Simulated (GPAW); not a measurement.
Wanted: an ASE script for a GPAW 26.7.0 run.

- Task: relaxation of cell and atoms
- Functional: LDA
- Potentials or basis: the program's PAW data sets (release 1.2.1) made for this functional
- Cutoff: 600 eV
- Basis: pw
- k mesh: 5 × 5 × 5
- Occupations: fermi-dirac, width 0.05 eV
- Spin: no spin polarisation
- Maxiter: 150
- Optimizer: BFGS
- Fmax: 0.02 eV/Å
- Max steps: 60
- Convergence: density=1e-05 forces=0.0001

The structure of TiSi2 lies in POSCAR:

```
TiSi2
1.0
    0.0000000000      4.1175163063      4.2628978354
    2.3895119538      0.0000000000      4.2628978354
    2.3895119538      4.1175163063      0.0000000000
Ti Si
2 4
Direct
    0.7500000000      0.7500000000      0.7500000000
    0.5000000000      0.5000000000      0.5000000000
    0.4125656100      0.0874343900      0.4125656100
    0.0874343900      0.4125656100      0.0874343900
    0.1625656100      0.8374343900      0.1625656100
    0.8374343900      0.1625656100      0.8374343900
```

The cell is a database's computed one.

These files were run (other wordings do the same):

run.py

```python
from ase.filters import FrechetCellFilter
from ase.io import read, write
from ase.optimize import BFGS
from gpaw import GPAW, PW

atoms = read('POSCAR')

calc = GPAW(mode=PW(600),
            xc='LDA',
            kpts={'size': (5, 5, 5), 'gamma': True},
            occupations={'name': 'fermi-dirac', 'width': 0.05},
            nbands=38,
            convergence={'density': 1e-05, 'forces': 0.0001},
            maxiter=150,
            txt='gpaw.txt')
atoms.calc = calc
opt = BFGS(FrechetCellFilter(atoms), trajectory='relax.traj', logfile='-')
done = opt.run(fmax=0.02, steps=60)
calc.write('gs.gpw')
write('result.traj', atoms)
print('Converged:', done)
print('Cell:', atoms.cell.cellpar().round(4))
print('Volume:', round(atoms.get_volume(), 4))
print(atoms.get_scaled_positions().round(5))
```

Potentials or basis: the program's PAW data sets (release 1.2.1) made for this functional, pw.

Run with:

```bash
$ OMP_NUM_THREADS=1 python run.py
```

Results of the run:

| Quantity | Value |
| --- | --- |
| Relaxed volume | 13.54 Å³/atom |
| Relaxed cell | a = 5.870 Å, b = 4.853 Å, c = 4.695 Å, α = 75.85°, β = 53.30°, γ = 50.86° |
| Space group after relaxing (to 0.05 Å) | Fddd (No. 70) |
| Energy gained by relaxing | 6.0 meV/atom |
| Ionic steps | 7 |
| Pressure after relaxing | -0.1 GPa |
| Largest force after relaxing | 0.009 eV/Å |
| Band gap on the k mesh | none (metal or under the smearing width) |

Caveat: the real-space grid changes only in steps as the cell moves.

It took 12 min on 1 thread of Arm Neoverse V1 (shared host), peak memory 0.31 GiB.
